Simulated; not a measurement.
# LaNi2Ge2 (I4/mmm): from the first guess to the electronic structure, part 2 of 3

What volume does LaNi2Ge2 (I4/mmm) take, and is it a metal or an insulator at this level? The pressure is brought towards zero step by step, and the electronic structure follows.

DFT r²SCAN, scalar-relativistic, plane waves, PAW (the target; the first runs use scalar-relativistic PBE). Earlier steps stand in the parts before.

## 3. First run at r²SCAN

The input, input.yaml:

```yaml
crystal:
  lattice:
    - [-2.1050849896, 2.1050849896, 4.9753650821]
    - [2.1050849896, -2.1050849896, 4.9753650821]
    - [2.1050849896, 2.1050849896, -4.9753650821]
  atoms:
    - { symbol: La, position: [0.0, 0.0, 0.0] }
    - { symbol: Ni, position: [0.25, 0.75, 0.5] }
    - { symbol: Ni, position: [0.75, 0.25, 0.5] }
    - { symbol: Ge, position: [0.6346835211, 0.6346835211, 0.0] }
    - { symbol: Ge, position: [0.3653164789, 0.3653164789, 0.0] }
basis:
  ecutwfc: 500
  ecutrho_ratio: 4
kpoints:
  mp_grid: { grid: [14, 14, 14] }
hamiltonian:
  xc: r2scan
scf:
  occupations: { method: gaussian, width: 0.05 }
output:
  forces: true
  stress: true
  eigenvalues: true
relax:
  f_tol: 0.02
  max_steps: 40
  cell: { stress_tol: 0.2, fix: [volume] }
```

Started as:

```console
> dft run input.yaml --threads 2 --pin off --max-ram 5120MiB --backend cpu --events-out ev --progress --plain --runs-dir out
```

Output:

```text
Warning: RAYON_NUM_THREADS=2 ignored (pool sized by the plan → 2); use --threads N
Engine: dft, x86_64-unknown-linux-gnu
Pseudopotentials: kind: paw
Pseudopotential: La, paw, valence charge 11, recommended cutoff 500 eV (meta_gga), La.paw
Pseudopotential: Ni, paw, valence charge 18, recommended cutoff 500 eV (meta_gga), Ni.paw
Pseudopotential: Ge, paw, valence charge 14, recommended cutoff 500 eV (meta_gga), Ge.paw
Functional definition: r2SCAN
  parameter k0 = 0.174
  parameter k1 = 0.065
  parameter a1 = 4.9479
  exchange = r2scan_x(k0 = k0, k1 = k1, a1 = a1)
  correlation = r2scan_c
Crystal: 5 atoms, lattice volume = 88.191 Å³
Basis set: ecut = 500 eV, 2259 PW (Γ), exchange–correlation on 180×180×180 points (64 copies of the dense FFT grid, shifted against one another)
Bands: 45, of which v1, the nominal top of the filled ones, is band 38 counted from 1 (37 counted from 0)
Symmetry: 16 space group operations
Space group: I4/mmm (ITA 139), of the structure as read, at distance tolerance 4.5e-5 Å
k-points: 244 of 2744
Non-local potential: La, projectors of the file, l = 0: 3, l = 1: 2, l = 2: 2, l = 3: 3
Non-local potential: Ni, projectors of the file, l = 0: 3, l = 1: 2, l = 2: 3, l = 3: 1
Non-local potential: Ge, projectors of the file, l = 0: 2, l = 1: 2, l = 2: 3, l = 3: 1
PAW form: soft (Blöchl's): semilocal exchange-correlation on the pseudo side does not see the compensation charge
PAW frozen core: La, regenerated for the run's functional (the file was generated under x = pbe(κ = 0.804, μ = 0.2195149727645171), c = pbe(β = 0.06672455060314922))
PAW frozen core: Ni, regenerated for the run's functional (the file was generated under x = pbe(κ = 0.804, μ = 0.2195149727645171), c = pbe(β = 0.06672455060314922))
PAW frozen core: Ge, regenerated for the run's functional (the file was generated under x = pbe(κ = 0.804, μ = 0.2195149727645171), c = pbe(β = 0.06672455060314922))
PAW one-centre angular grid: La, 974 points (default); XC on 160 Gauss nodes
PAW one-centre angular grid: Ni, 590 points (default); XC on 160 Gauss nodes
PAW one-centre angular grid: Ge, 590 points (default); XC on 160 Gauss nodes
Initial density: superposition of atomic densities (neutral atoms: chi_scale 0, normalization atom), corrected by the library's trained network
Initial wavefunctions: pseudopotential atomic-orbital guess
Functional: x = r2scan, c = r2scan; τ floored in thin density (d = 2e-4 eV/Å³)
SCF iter   1: F=—  HF=-26564.498556 eV  |F-HF|=—  |Δ(HF+E_count)|=         —  Δρ=3.66e-2  dr2=1.20e0  dr2_τ=1.04e-1  ethr=1.77e-3  ⟨swp⟩=5.9  Hψ=38919  notcnv=0  defer=27
preconditioner: auto → Kerker (q_TF=auto, 2.656 Å⁻¹)  [metal: Δε(μ)=0.003 eV  Ē_g=14.841 eV  σ=0.050 eV  W_gap=0.03  n_scr=32 (ndim 8)  ℏωp=29.9 eV  f_vac=0.000  D(μ)=3.17/eV (n_scr^D=32)]
SCF iter   2: F=—  HF=-26564.719196 eV  |F-HF|=—  |Δ(HF+E_count)|=   2.21e-1  Δρ=4.84e-2  dr2=1.34e0  dr2_τ=9.14e-3  ethr=1.60e-3  ⟨swp⟩=3.0  Hψ=18222  notcnv=0  defer=670
SCF iter   3: F=—  HF=-26564.576773 eV  |F-HF|=—  |Δ(HF+E_count)|=   1.42e-1  Δρ=5.76e-3  dr2=5.59e-2  dr2_τ=3.06e-4  ethr=1.60e-3  ⟨swp⟩=2.1  Hψ=14126  notcnv=0  defer=670
SCF iter   4: F=—  HF=-26564.560392 eV  |F-HF|=—  |Δ(HF+E_count)|=   1.64e-2  Δρ=8.61e-3  dr2=4.31e-2  dr2_τ=4.43e-4  ethr=7.45e-5  ⟨swp⟩=3.0  Hψ=20855  notcnv=0  defer=649
SCF iter   5: F=—  HF=-26564.559262 eV  |F-HF|=—  |Δ(HF+E_count)|=   1.13e-3  Δρ=1.09e-3  dr2=2.88e-3  dr2_τ=9.38e-6  ethr=5.75e-5  ⟨swp⟩=2.0  Hψ=15042  notcnv=0  defer=648
SCF iter   6: F=—  HF=-26564.558827 eV  |F-HF|=—  |Δ(HF+E_count)|=   4.35e-4  Δρ=1.52e-3  dr2=1.57e-3  dr2_τ=7.66e-6  ethr=3.84e-6  ⟨swp⟩=2.0  Hψ=19613  notcnv=0  defer=648
SCF iter   7: F=—  HF=-26564.558828 eV  |F-HF|=—  |Δ(HF+E_count)|=   7.35e-7  Δρ=4.51e-4  dr2=1.52e-4  dr2_τ=9.05e-7  ethr=2.10e-6  ⟨swp⟩=1.5  Hψ=10722  notcnv=0  defer=648
SCF iter   8: F=—  HF=-26564.558819 eV  |F-HF|=—  |Δ(HF+E_count)|=   8.53e-6  Δρ=6.30e-5  dr2=2.36e-6  dr2_τ=2.15e-8  ethr=2.02e-7  ⟨swp⟩=2.0  Hψ=15011  notcnv=0  defer=648
SCF iter   9: F=—  HF=-26564.558837 eV  |F-HF|=—  |Δ(HF+E_count)|=   1.77e-5  Δρ=3.71e-5  dr2=1.00e-6  dr2_τ=5.90e-9  ethr=3.15e-9  ⟨swp⟩=2.2  Hψ=17462  notcnv=0  defer=648
SCF iter  10: F=-26564.558837 eV  HF=-26564.558837 eV  |F-HF|=5.52e-9  |Δ(HF+E_count)|=   6.95e-8  Δρ=4.08e-6  dr2=1.27e-8  dr2_τ=1.42e-10  ethr=1.33e-10  ⟨swp⟩=9.6  Hψ=53673  notcnv=0
SCF 1 converged in 10 iterations: F = -26564.558837 eV  dr2 = 1.27e-8
relax step   1: F+E_penalty+E_count = -26564.55883707 eV  Δ(F+E_penalty+E_count) = +0.000e0 eV  max|allowed force component| = 2.265e-1 eV/Å  Δτ_max = 0.0000 Å  P = -2.333 GPa  Ω = 88.191 Å³  fix = [volume]  reactions: volume -2.333 GPa  (10 SCF iters, dr2 threshold 1.00e-7 eV, accepted)
Initial density: handed on by an earlier stage of this run
Initial wavefunctions: those handed on with the density
iter 1 solved again at ethr=8.96e-7 eV; its pass at ethr=3.10e-3 eV (dr2=6.72e-4 eV) is discarded
SCF iter   1: F=—  HF=-26564.561240 eV  |F-HF|=—  |Δ(HF+E_count)|=         —  Δρ=9.52e-4  dr2=6.63e-4  dr2_τ=1.51e-3  ethr=8.96e-7  ⟨swp⟩=2.0  Hψ=45019  notcnv=0
preconditioner: auto → Kerker (q_TF=auto, 2.656 Å⁻¹)  [metal: Δε(μ)=0.007 eV  Ē_g=14.323 eV  σ=0.050 eV  W_gap=0.08  n_scr=32 (ndim 8)  ℏωp=29.9 eV  f_vac=0.000  D(μ)=3.60/eV (n_scr^D=32)]
SCF iter   2: F=—  HF=-26564.563277 eV  |F-HF|=—  |Δ(HF+E_count)|=   2.04e-3  Δρ=7.19e-4  dr2=2.04e-4  dr2_τ=3.58e-6  ethr=8.85e-7  ⟨swp⟩=2.0  Hψ=15689  notcnv=0
SCF iter   3: F=—  HF=-26564.563342 eV  |F-HF|=—  |Δ(HF+E_count)|=   6.55e-5  Δρ=8.24e-4  dr2=5.95e-4  dr2_τ=1.92e-6  ethr=2.71e-7  ⟨swp⟩=2.0  Hψ=19651  notcnv=0  recentre
SCF iter   4: F=—  HF=-26564.563301 eV  |F-HF|=—  |Δ(HF+E_count)|=   4.11e-5  Δρ=2.74e-4  dr2=4.72e-5  dr2_τ=4.93e-7  ethr=2.71e-7  ⟨swp⟩=2.0  Hψ=14012  notcnv=0
SCF iter   5: F=—  HF=-26564.563301 eV  |F-HF|=—  |Δ(HF+E_count)|=   3.10e-7  Δρ=8.91e-5  dr2=4.08e-6  dr2_τ=5.33e-8  ethr=6.30e-8  ⟨swp⟩=2.0  Hψ=14554  notcnv=0
SCF iter   6: F=—  HF=-26564.563301 eV  |F-HF|=—  |Δ(HF+E_count)|=   2.34e-7  Δρ=2.35e-5  dr2=7.41e-7  dr2_τ=3.99e-9  ethr=5.44e-9  ⟨swp⟩=2.0  Hψ=17392  notcnv=0
SCF iter   7: F=-26564.563301 eV  HF=-26564.563301 eV  |F-HF|=7.63e-8  |Δ(HF+E_count)|=   6.27e-9  Δρ=1.05e-5  dr2=1.38e-7  dr2_τ=6.24e-10  ethr=6.67e-10  ⟨swp⟩=5.2  Hψ=44476  notcnv=0
SCF 2 converged in 7 iterations: F = -26564.563301 eV  dr2 = 1.38e-7
relax step   2: F+E_penalty+E_count = -26564.56330085 eV  Δ(F+E_penalty+E_count) = -4.464e-3 eV  max|allowed force component| = 1.041e-1 eV/Å  Δτ_max = 0.0136 Å  P = -2.129 GPa  Ω = 88.191 Å³  energy of the carried Pulay correction = +3.597e-17 eV  fix = [volume]  reactions: volume -2.129 GPa  (7 SCF iters, dr2 threshold 5.00e-7 eV, accepted)
iter 1 solved again at ethr=3.31e-7 eV; its pass at ethr=3.10e-3 eV (dr2=2.48e-4 eV) is discarded
SCF iter   1: F=—  HF=-26564.562817 eV  |F-HF|=—  |Δ(HF+E_count)|=         —  Δρ=8.93e-4  dr2=2.48e-4  dr2_τ=1.38e-3  ethr=3.31e-7  ⟨swp⟩=2.4  Hψ=51426  notcnv=0
preconditioner: auto → Kerker (q_TF=auto, 2.656 Å⁻¹)  [metal: Δε(μ)=0.006 eV  Ē_g=14.318 eV  σ=0.050 eV  W_gap=0.07  n_scr=32 (ndim 8)  ℏωp=29.9 eV  f_vac=0.000  D(μ)=3.90/eV (n_scr^D=32)]
SCF iter   2: F=—  HF=-26564.564884 eV  |F-HF|=—  |Δ(HF+E_count)|=   2.07e-3  Δρ=7.57e-4  dr2=3.61e-4  dr2_τ=2.33e-6  ethr=3.30e-7  ⟨swp⟩=2.0  Hψ=20153  notcnv=0
SCF iter   3: F=—  HF=-26564.564869 eV  |F-HF|=—  |Δ(HF+E_count)|=   1.58e-5  Δρ=5.18e-4  dr2=9.78e-5  dr2_τ=1.19e-6  ethr=3.30e-7  ⟨swp⟩=2.0  Hψ=13956  notcnv=0
SCF iter   4: F=—  HF=-26564.564878 eV  |F-HF|=—  |Δ(HF+E_count)|=   9.82e-6  Δρ=1.59e-4  dr2=1.23e-5  dr2_τ=2.68e-7  ethr=1.30e-7  ⟨swp⟩=2.4  Hψ=14711  notcnv=0
SCF iter   5: F=—  HF=-26564.564881 eV  |F-HF|=—  |Δ(HF+E_count)|=   2.97e-6  Δρ=4.07e-5  dr2=3.20e-6  dr2_τ=2.36e-8  ethr=1.64e-8  ⟨swp⟩=2.0  Hψ=16025  notcnv=0
SCF iter   6: F=-26564.564882 eV  HF=-26564.564882 eV  |F-HF|=1.21e-7  |Δ(HF+E_count)|=   2.69e-7  Δρ=1.92e-5  dr2=3.40e-7  dr2_τ=1.97e-9  ethr=6.67e-10  ⟨swp⟩=4.2  Hψ=44235  notcnv=0
SCF 3 converged in 6 iterations: F = -26564.564882 eV  dr2 = 3.40e-7
relax step   3: F+E_penalty+E_count = -26564.56488151 eV  Δ(F+E_penalty+E_count) = -1.581e-3 eV  max|allowed force component| = 5.133e-3 eV/Å  Δτ_max = 0.0116 Å  P = -1.901 GPa  Ω = 88.191 Å³  fix = [volume]  reactions: volume -1.901 GPa  (6 SCF iters, dr2 threshold 5.00e-7 eV, accepted)
Initial wavefunctions: pseudopotential atomic-orbital guess (no wavefunctions were taken with the density)
iter 1 solved again at ethr=1.52e-7 eV; its pass at ethr=3.10e-3 eV (dr2=1.14e-4 eV) is discarded
SCF iter   1: F=—  HF=-26564.564867 eV  |F-HF|=—  |Δ(HF+E_count)|=         —  Δρ=3.22e-5  dr2=3.53e-7  dr2_τ=2.86e-8  ethr=1.52e-7  ⟨swp⟩=3.5  Hψ=69677  notcnv=0
preconditioner: auto → Kerker (q_TF=auto, 2.656 Å⁻¹)  [metal: Δε(μ)=0.004 eV  Ē_g=14.316 eV  σ=0.050 eV  W_gap=0.05  n_scr=32 (ndim 8)  ℏωp=29.9 eV  f_vac=0.000  D(μ)=3.90/eV (n_scr^D=32)]
SCF iter   2: F=—  HF=-26564.564885 eV  |F-HF|=—  |Δ(HF+E_count)|=   1.78e-5  Δρ=2.09e-5  dr2=3.73e-7  dr2_τ=3.45e-8  ethr=4.71e-10  ⟨swp⟩=2.6  Hψ=20323  notcnv=0
SCF iter   3: F=—  HF=-26564.564885 eV  |F-HF|=—  |Δ(HF+E_count)|=   8.88e-7  Δρ=2.04e-5  dr2=2.22e-7  dr2_τ=1.47e-8  ethr=4.71e-10  ⟨swp⟩=2.0  Hψ=13852  notcnv=0
SCF iter   4: F=—  HF=-26564.564886 eV  |F-HF|=—  |Δ(HF+E_count)|=   3.28e-7  Δρ=6.39e-6  dr2=8.58e-9  dr2_τ=6.02e-9  ethr=2.96e-10  ⟨swp⟩=2.0  Hψ=15230  notcnv=0
SCF iter   5: F=—  HF=-26564.564886 eV  |F-HF|=—  |Δ(HF+E_count)|=   2.66e-7  Δρ=2.40e-6  dr2=3.28e-9  dr2_τ=1.69e-10  ethr=1.14e-11  ⟨swp⟩=2.0  Hψ=17989  notcnv=0
SCF iter   6: F=-26564.564886 eV  HF=-26564.564886 eV  |F-HF|=1.79e-9  |Δ(HF+E_count)|=   2.29e-9  Δρ=7.03e-7  dr2=2.19e-10  dr2_τ=4.12e-11  ethr=1.07e-12  ⟨swp⟩=3.6  Hψ=47257  notcnv=0
SCF 4 converged in 6 iterations: F = -26564.564886 eV  dr2 = 2.19e-10
relax step   4: F+E_penalty+E_count = -26564.56488605 eV  Δ(F+E_penalty+E_count) = -4.538e-6 eV  max|allowed force component| = 5.073e-3 eV/Å  Δτ_max = 0.0000 Å  P = -1.901 GPa  Ω = 88.191 Å³  fix = [volume]  reactions: volume -1.901 GPa  stress off target by 4.44e-2 GPa on what of the cell is left free  SCF on the basis re-selected at this cell (its energy is not comparable with the rows above)  (6 SCF iters)
basis re-selected at this cell: Δ(F+E_penalty+E_count) = -4.538e-6 eV, ΔP = +0.000 GPa vs the last step (what re-selecting the basis moved, of the pressure what is left beyond the Pulay correction that the steps carried, after the strain that the cell walked since its last selection, with what the two solves' SCF thresholds leave and, on support functions, any second-order correction that the steps lacked; it is no measure of the basis error at this ecutwfc). This SCF's stress stands 4.44e-2 GPa from its target on what of the cell is left free (relax.cell.stress_tol is 2.00e-1 GPa) and its largest allowed force component is 5.07e-3 eV/Å (relax.f_tol is 2.00e-2 eV/Å): within both
SCF converged after 6 iterations
Free energy (F): -26564.564886 eV
Harris-Foulkes:  -26564.564886 eV  (|F-HF|=1.79e-9)
Internal energy: -26564.560008 eV  (E = F + TS)
E sigma→0 (E₀):  -26564.562447 eV
Entropy (-TS):   -0.004878 eV (-0.976 meV/atom)
Fermi energy:    13.660788 eV
--- Per-component energies (eV) ---
  E_band       = -945.544370
  E_kinetic    = 984.096308
  E_local      = -14277.733390  (includes V_loc(G=0)·N_el)
  E_nonlocal   = 2222.044096
  E_hartree    = 6237.828588
  E_xc         = -429.226527
  E_vxc        = -532.152981  (∫ρ·V_xc dr)
  E_paw        = -12802.453325  (= ΣΔE_a)
  E_vpaw       = -1850.812352  (= ΣTr[D̂ρ^β])
  E_aug_tail   = 0.000509  (compensation charges beyond the density's cutoff)
  E_vtau       = 33.356183  (kinetic-family band-sum trace: ∫τ·v_τ [+ j·A + Jᵃ·Aᵃ] dr)
  E_ewald      = -8496.413110
  E_core_change = -2.703156  (= ΣΔE_core)
  E_smearing   = -0.004878  (= −TS)
  E_closure    = -0.000000  (closes the sum)
  Σ components = -26564.564886   (vs F -26564.564886, Δ=0.00e0)
--- Forces (eV/Å), atoms counted from 1 ---
  atom   1  La    -0.00000000     0.00000000    -0.00000000
  atom   2  Ni    -0.00000000    -0.00000000     0.00000000
  atom   3  Ni     0.00000000    -0.00000000     0.00000000
  atom   4  Ge    -0.00000000     0.00000000     0.00507306
  atom   5  Ge    -0.00000000     0.00000000    -0.00507306
  max |Σ_I F_I| component: 3.47e-18 eV/Å
--- Stress (GPa, compression-positive) ---
       -1.923517       0.000000      -0.000000
        0.000000      -1.923517       0.000000
        0.000000       0.000000      -1.856905
  P = ⅓ Tr σ = -1.9013 GPa (-19.013 kbar)
--- Band table (eV; the first three rows and the last of 244) ---
  k-point 0: bands = ["-92.9552", "-92.9533", "-51.8989", "-51.8962", "-51.8912", "-51.8912", "-51.8764", "-51.8764", "-19.8171", "-11.0810", "-11.0377", "-11.0377", "-11.0053", "-11.0053", "-10.9838", "-10.9803", "-10.9797", "-10.9662", "-10.9511", "-3.1887", "-3.0397", "-3.0397", "2.3529", "6.0631", "8.4727", "10.7232", "10.7232", "11.0897", "11.2754", "11.2754", "11.6637", "12.0342", "12.3534", "12.3534", "12.3968", "12.4407", "12.8593", "13.3953", "15.1887", "15.1887", "15.6958", "16.4266", "16.5364", "16.5426", "16.5426"]
  k-point 1: bands = ["-92.9551", "-92.9534", "-51.8988", "-51.8962", "-51.8913", "-51.8904", "-51.8772", "-51.8763", "-19.8150", "-11.0811", "-11.0382", "-11.0379", "-11.0055", "-11.0050", "-10.9835", "-10.9801", "-10.9793", "-10.9662", "-10.9514", "-3.1844", "-3.0677", "-3.0539", "2.4573", "6.0205", "8.5540", "10.5693", "10.7438", "11.0094", "11.1439", "11.2301", "11.8251", "12.0286", "12.2771", "12.3563", "12.3594", "12.4319", "12.9611", "13.3708", "14.7954", "15.3388", "15.8662", "16.4262", "16.5331", "16.5349", "16.5351"]
  k-point 2: bands = ["-92.9550", "-92.9535", "-51.8986", "-51.8964", "-51.8915", "-51.8882", "-51.8795", "-51.8761", "-19.8093", "-11.0813", "-11.0396", "-11.0383", "-11.0063", "-11.0042", "-10.9826", "-10.9795", "-10.9781", "-10.9659", "-10.9523", "-3.1724", "-3.1377", "-3.0934", "2.7423", "5.9189", "8.7344", "10.2490", "10.4051", "10.8060", "11.2022", "11.2341", "12.0214", "12.0718", "12.1848", "12.2602", "12.3884", "12.4087", "13.0695", "13.3390", "14.1777", "15.6807", "16.1717", "16.4205", "16.5036", "16.5088", "16.5165"]
  k-point 243: bands = ["-92.9552", "-92.9533", "-51.8989", "-51.8962", "-51.8912", "-51.8912", "-51.8764", "-51.8764", "-19.8152", "-11.0857", "-11.0459", "-11.0459", "-10.9967", "-10.9967", "-10.9852", "-10.9774", "-10.9749", "-10.9610", "-10.9563", "-3.3263", "-3.0441", "-3.0441", "3.8433", "3.9027", "9.6275", "10.5711", "10.5711", "11.1113", "11.1672", "11.1672", "11.2755", "11.3702", "12.3970", "12.8391", "12.8391", "12.8593", "14.1242", "14.8664", "15.7247", "15.9687", "16.2234", "16.2234", "16.4590", "16.5439", "16.5439"]
--- Relaxed structure (3 steps of the walk, 3 accepted, 1 SCFs on fresh bases) ---
  F+E_penalty+E_count = -26564.56488605 eV   max|allowed force component| = 5.073e-3 eV/Å   (the final SCF, on the basis selected at the relaxed cell)
  cell:  # Å, volume = 88.1910 Å³
    - [-2.1022445075109455, 2.1022445075109455, 4.988819257375459]
    - [2.1022445075109455, -2.1022445075109455, 4.988819257375459]
    - [2.1022445075109455, 2.1022445075109455, -4.988819257375459]
  atoms:
    - { symbol: La, position: [2.440637848974152e-19, 2.4406378489741523e-19, -2.423933429414153e-35] }
    - { symbol: Ni, position: [0.24999999999999997, 0.75, 0.5] }
    - { symbol: Ni, position: [0.75, 0.24999999999999997, 0.5] }
    - { symbol: Ge, position: [0.6372126654212359, 0.6372126654212359, 2.3699563803898195e-35] }
    - { symbol: Ge, position: [0.36278733457876416, 0.36278733457876416, -3.984143313852016e-35] }
```

It took 3.2 min on 2 threads of Intel Xeon Platinum 8375C at 2.90GHz (Ice Lake), shared host; peak memory 1.5 GiB.

How the relaxation went:

```csv
step,energy from step 1 (meV/atom),largest force component (eV/Å),pressure (GPa),volume (Å³/atom)
1,0.0,0.227,-2.33,17.638
2,-0.9,0.104,-2.13,17.638
3,-1.2,0.005,-1.90,17.638
4,-1.2,0.005,-1.90,17.638
```

Step 1 is the start. Step 4 repeats the geometry before it on a plane-wave basis chosen anew for the final cell, which leaves the energy as it was.

This gives: volume 17.638 Å³/atom, pressure -1.90 GPa, no gap.

## 4. Next volume: 17.415 Å³/atom, shape and atoms relaxed

The input, input.yaml:

```yaml
crystal:
  lattice:
    - [-2.0933244355, 2.0933244355, 4.9676511073]
    - [2.0933244355, -2.0933244355, 4.9676511073]
    - [2.0933244355, 2.0933244355, -4.9676511073]
  atoms:
    - { symbol: La, position: [0.0, 0.0, 0.0] }
    - { symbol: Ni, position: [0.25, 0.75, 0.5] }
    - { symbol: Ni, position: [0.75, 0.25, 0.5] }
    - { symbol: Ge, position: [0.6372126654, 0.6372126654, 0.0] }
    - { symbol: Ge, position: [0.3627873346, 0.3627873346, 0.0] }
basis:
  ecutwfc: 500
  ecutrho_ratio: 4
kpoints:
  mp_grid: { grid: [14, 14, 14] }
hamiltonian:
  xc: r2scan
scf:
  occupations: { method: gaussian, width: 0.05 }
output:
  forces: true
  stress: true
  eigenvalues: true
relax:
  f_tol: 0.01
  max_steps: 40
  cell: { stress_tol: 0.1, fix: [volume] }
```

Started as:

```console
> dft run input.yaml --threads 2 --pin off --max-ram 5120MiB --backend cpu --events-out ev --progress --plain --runs-dir out
```

Output (excerpt; [...] marks lines left out):

```text
Warning: RAYON_NUM_THREADS=2 ignored (pool sized by the plan → 2); use --threads N
[...]
[... 5 set-up lines as earlier in the session ...]
[...]
Crystal: 5 atoms, lattice volume = 87.073 Å³
[...]
    - [2.0943911249172826, 2.0943911249172826, -4.962592270479763]
  atoms:
    - { symbol: La, position: [-2.6190297564793025e-20, -2.6190297564793125e-20, -1.181668847108987e-34] }
    - { symbol: Ni, position: [0.24999999999999994, 0.7500000000000001, 0.5000000000000001] }
    - { symbol: Ni, position: [0.7500000000000001, 0.24999999999999994, 0.5000000000000001] }
    - { symbol: Ge, position: [0.6365729549193118, 0.6365729549193118, -2.60827033061748e-36] }
    - { symbol: Ge, position: [0.36342704508068835, 0.36342704508068835, 2.0167718592086778e-35] }
```

Run time: 3.7 min. Hardware: 2 threads of Intel Xeon Platinum 8375C at 2.90GHz (Ice Lake), shared host; peak memory 1.5 GiB.

Step by step:

```csv
step,energy from step 1 (meV/atom),largest force component (eV/Å),pressure (GPa),volume (Å³/atom)
1,0.0,0.056,-0.42,17.415
2,-0.1,0.027,-0.48,17.415
3,-0.1,0.001,-0.54,17.415
4,-0.1,0.001,-0.54,17.415
```

Step 1 is the start. Step 4 repeats the geometry before it on a plane-wave basis chosen anew for the final cell, which leaves the energy as it was. The run keeps the 16 symmetry operations that it found, so it can't reach a distortion that breaks them.

This gives: volume 17.415 Å³/atom, pressure -0.54 GPa, no gap.

## 5. Stepping to 17.330 Å³/atom, shape and atoms relaxed

The input, input.yaml:

```yaml
crystal:
  lattice:
    - [-2.0909750105, 2.0909750105, 4.9544978974]
    - [2.0909750105, -2.0909750105, 4.9544978974]
    - [2.0909750105, 2.0909750105, -4.9544978974]
  atoms:
    - { symbol: La, position: [0.0, 0.0, 0.0] }
    - { symbol: Ni, position: [0.25, 0.75, 0.5] }
    - { symbol: Ni, position: [0.75, 0.25, 0.5] }
    - { symbol: Ge, position: [0.6365729549, 0.6365729549, 0.0] }
    - { symbol: Ge, position: [0.3634270451, 0.3634270451, 0.0] }
basis:
  ecutwfc: 500
  ecutrho_ratio: 4
kpoints:
  mp_grid: { grid: [14, 14, 14] }
hamiltonian:
  xc: r2scan
scf:
  occupations: { method: gaussian, width: 0.05 }
output:
  forces: true
  stress: true
  eigenvalues: true
relax:
  f_tol: 0.01
  max_steps: 40
  cell: { stress_tol: 0.1, fix: [volume] }
```

Started as:

```console
> dft run input.yaml --threads 2 --pin off --max-ram 5120MiB --backend cpu --events-out ev --progress --plain --runs-dir out
```

Output (excerpt; [...] marks lines left out):

```text
Warning: RAYON_NUM_THREADS=2 ignored (pool sized by the plan → 2); use --threads N
[...]
[... 5 set-up lines as earlier in the session ...]
[...]
Crystal: 5 atoms, lattice volume = 86.648 Å³
[...]
    - [2.0916515227799075, 2.0916515227799075, -4.951293504515704]
  atoms:
    - { symbol: La, position: [-1.3129913806859843e-20, -1.3129913806859879e-20, -5.587572014502027e-35] }
    - { symbol: Ni, position: [0.2499999999999999, 0.75, 0.5000000000000001] }
    - { symbol: Ni, position: [0.75, 0.2499999999999999, 0.5000000000000001] }
    - { symbol: Ge, position: [0.6363258828084642, 0.6363258828084642, -9.604890097786854e-36] }
    - { symbol: Ge, position: [0.36367411719153575, 0.36367411719153575, 1.8776519355852955e-35] }
```

It took 3.3 min on 2 threads of Intel Xeon Platinum 8375C at 2.90GHz (Ice Lake), shared host; peak memory 1.5 GiB.

Step by step:

```csv
step,energy from step 1 (meV/atom),largest force component (eV/Å),pressure (GPa),volume (Å³/atom)
1,0.0,0.022,0.05,17.330
2,0.0,0.011,0.02,17.330
3,0.0,0.000,0.00,17.330
4,0.0,0.000,0.00,17.330
```

Step 1 is the start. Step 4 repeats the geometry before it on a plane-wave basis chosen anew for the final cell, which leaves the energy as it was. The run keeps the 16 symmetry operations that it found, so it can't reach a distortion that breaks them.

In short: volume 17.330 Å³/atom, pressure 0.00 GPa, no gap.

(Part 2 of 3 ends here.)
